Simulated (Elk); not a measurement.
# GaSb3 (Fm-3m) in Elk: equation of state, part 2 of 2

Elk 11.2.3 (patched build).

**8. Equation of state, PBEsol, 27.52 Å³/atom (volume scaled by 1.06)**

Contents of elk.in:

```
tasks
  0

xctype
  22

rgkmax
  10.0

gmaxvr
  20.0

lmaxapw
  10

lmaxo
  8

nrmtscf
  1.5

nxlo
  2

lorbcnd
  .true.

nempty
  8

epspot
  1e-06

epsengy
  1e-05

maxscl
  120

stype
  3

swidth
  0.001837466

tforce
  .true.

sppath
  './'

avec
  0.00000000000 7.18806936302 7.18806936302
  7.18806936302 0.00000000000 7.18806936302
  7.18806936302 7.18806936302 0.00000000000

atoms
  2
  'Sb.in'
  3
  0.5000000000 0.5000000000 0.5000000000   0.000 0.000 0.000
  0.7500000000 0.7500000000 0.7500000000   0.000 0.000 0.000
  0.2500000000 0.2500000000 0.2500000000   0.000 0.000 0.000
  'Ga.in'
  1
  0.0000000000 0.0000000000 0.0000000000   0.000 0.000 0.000

ngridk
  6 6 6
```

Contents of Sb.in:

```
 'Sb'                                       : spsymb
 'antimony'                                 : spname
  -51.0000                                  : spzn
   221954.9021                              : spmass
  0.280056E-06    2.6000    44.3358    600    : rminsp, rmt, rmaxsp, nrmt
  17                                        : nstsp
   1   0   1   2.00000  T                   : nsp, lsp, ksp, occsp, spcore
   2   0   1   2.00000  T
   2   1   1   2.00000  T
   2   1   2   4.00000  T
   3   0   1   2.00000  T
   3   1   1   2.00000  T
   3   1   2   4.00000  T
   3   2   2   4.00000  T
   3   2   3   6.00000  T
   4   0   1   2.00000  T
   4   1   1   2.00000  T
   4   1   2   4.00000  T
   4   2   2   4.00000  F
   4   2   3   6.00000  F
   5   0   1   2.00000  F
   5   1   1   1.00000  F
   5   1   2   2.00000  F
   1                                        : apword
    0.1500   0  F                           : apwe0, apwdm, apwve
   0                                        : nlx
   5                                        : nlorb
   0   2                                    : lorbl, lorbord
    0.1500   0  F                           : lorbe0, lorbdm, lorbve
    0.1500   1  F
   1   2                                    : lorbl, lorbord
    0.1500   0  F                           : lorbe0, lorbdm, lorbve
    0.1500   1  F
   2   2                                    : lorbl, lorbord
    0.1500   0  F                           : lorbe0, lorbdm, lorbve
    0.1500   1  F
   2   2                                    : lorbl, lorbord
    0.1500   0  F                           : lorbe0, lorbdm, lorbve
   -1.2137   0  T
   0   2                                    : lorbl, lorbord
    0.1500   0  F                           : lorbe0, lorbdm, lorbve
   -0.4804   0  T
```

Contents of Ga.in:

```
 'Ga'                                       : spsymb
 'gallium'                                  : spname
  -31.0000                                  : spzn
   127097.2539                              : spmass
  0.359211E-06    2.4000    55.5610    500    : rminsp, rmt, rmaxsp, nrmt
  11                                        : nstsp
   1   0   1   2.00000  T                   : nsp, lsp, ksp, occsp, spcore
   2   0   1   2.00000  T
   2   1   1   2.00000  T
   2   1   2   4.00000  T
   3   0   1   2.00000  T
   3   1   1   2.00000  T
   3   1   2   4.00000  T
   3   2   2   4.00000  F
   3   2   3   6.00000  F
   4   0   1   2.00000  F
   4   1   1   1.00000  F
   1                                        : apword
    0.1500   0  F                           : apwe0, apwdm, apwve
   0                                        : nlx
   4                                        : nlorb
   0   2                                    : lorbl, lorbord
    0.1500   0  F                           : lorbe0, lorbdm, lorbve
    0.1500   1  F
   1   2                                    : lorbl, lorbord
    0.1500   0  F                           : lorbe0, lorbdm, lorbve
    0.1500   1  F
   2   2                                    : lorbl, lorbord
    0.1500   0  F                           : lorbe0, lorbdm, lorbve
    0.1500   1  F
   2   2                                    : lorbl, lorbord
    0.1500   0  F                           : lorbe0, lorbdm, lorbve
   -0.7036   0  T
```

Potentials or basis: APW+lo converged.

Started as:

```
OMP_NUM_THREADS=4 elk
```

INFO.OUT:

```text
┌─────────────────────────┐
│ Elk code version 11.2.3 │
└─────────────────────────┘

All units are atomic (Hartree, Bohr, etc.)

┌─────────────────────────────────────────────────┐
│ Ground-state run starting from atomic densities │
└─────────────────────────────────────────────────┘

Lattice vectors :
   0.000000000       7.188069363       7.188069363
   7.188069363       0.000000000       7.188069363
   7.188069363       7.188069363       0.000000000

Reciprocal lattice vectors :
 -0.4370565301      0.4370565301      0.4370565301
  0.4370565301     -0.4370565301      0.4370565301
  0.4370565301      0.4370565301     -0.4370565301

Unit cell volume      :    742.7912404
Brillouin zone volume :   0.3339433746

Muffin-tin inner radius fraction :   0.1000000000E-01

Nuclei treated as point charges
[... 280 lines left out ...]
   atom 2                    :    48.84713392     (  0.7785690643E-03)
   atom 3                    :    48.84713392     (  0.7785690643E-03)
  species : 2 (Ga)
   atom 1                    :    29.42983789     (  0.7419329095E-03)
 total in muffin-tins        :    175.9543167
 total calculated charge     :    183.9969669
 total charge                :    184.0000000
 error                       :   0.3033056178E-02

┌──────────────────────────────┐
│ Self-consistent loop stopped │
└──────────────────────────────┘

Warning : core states of species 1 leak from the muffin-tin :   0.7785690643E-03

Warning : core states of species 2 leak from the muffin-tin :   0.7419329095E-03

Wrote STATE.OUT

Warning : forces can be off the total's slope at a low rgkmax or by a GGA

Forces :
 species :    1 (Sb)
  atom :    1
   Hellmann-Feynman          :     0.00000000   -0.00000000    0.00000000
   IBS                       :    -0.00000000    0.00000000   -0.00000000
   total force               :    -0.00000000    0.00000000   -0.00000000
   total magnitude           :     0.00000000
  atom :    2
   Hellmann-Feynman          :     0.00000000   -0.00000000   -0.00000000
   IBS                       :    -0.00000000    0.00000000    0.00000000
   total force               :    -0.00000000   -0.00000000   -0.00000000
   total magnitude           :     0.00000000
  atom :    3
   Hellmann-Feynman          :    -0.00000000    0.00000000    0.00000000
   IBS                       :     0.00000000   -0.00000000   -0.00000000
   total force               :     0.00000000   -0.00000000    0.00000000
   total magnitude           :     0.00000000
 species :    2 (Ga)
  atom :    1
   Hellmann-Feynman          :     0.00000000   -0.00000000   -0.00000000
   IBS                       :    -0.00000000    0.00000000    0.00000000
   total force               :    -0.00000000    0.00000000   -0.00000000
   total magnitude           :     0.00000000
```

stdout:

```text
┌─────────────────────────────────┐
│ Elk code version 11.2.3 started │
└─────────────────────────────────┘

Info(readinput): the functional depends on the density's gradient
 twice the muffin-tin radial points are taken where nrmtscf is not given

┌──────────────────┐
│ Current task : 0 │
└──────────────────┘

┌──────────────────┐
│ Elk code stopped │
└──────────────────┘
```

Results:

```yaml
Free_energy: -581918.9355 eV
Band_gap_on_the_k_mesh: none (metal or under the smearing width)
Density_of_states_at_the_Fermi_level: 4.01 states/eV per cell
```

Caveat: some core charge leaks from the spheres.

**9. Equation of state, PBEsol**

Potentials or basis: APW+lo converged.

No new run: the results of the series are fitted here.

Results:

```yaml
Equilibrium_volume: "24.20 Å³/atom (rough: see the caveat)"
Bulk_modulus: 55 GPa (rough)
```

Energy against volume, from the lowest point:
| volume (Å³/atom) | energy (meV/atom) |
| --- | --- |
| 24.402 | 0.00 |
| 24.922 | 3.21 |
| 25.441 | 9.89 |
| 25.960 | 19.58 |
| 26.479 | 32.00 |
| 26.998 | 46.90 |
| 27.518 | 64.17 |

Caveat: the minimum lies near or beyond the end of the volumes run. Spin-orbit coupling is left out, which matters for the levels of Sb.
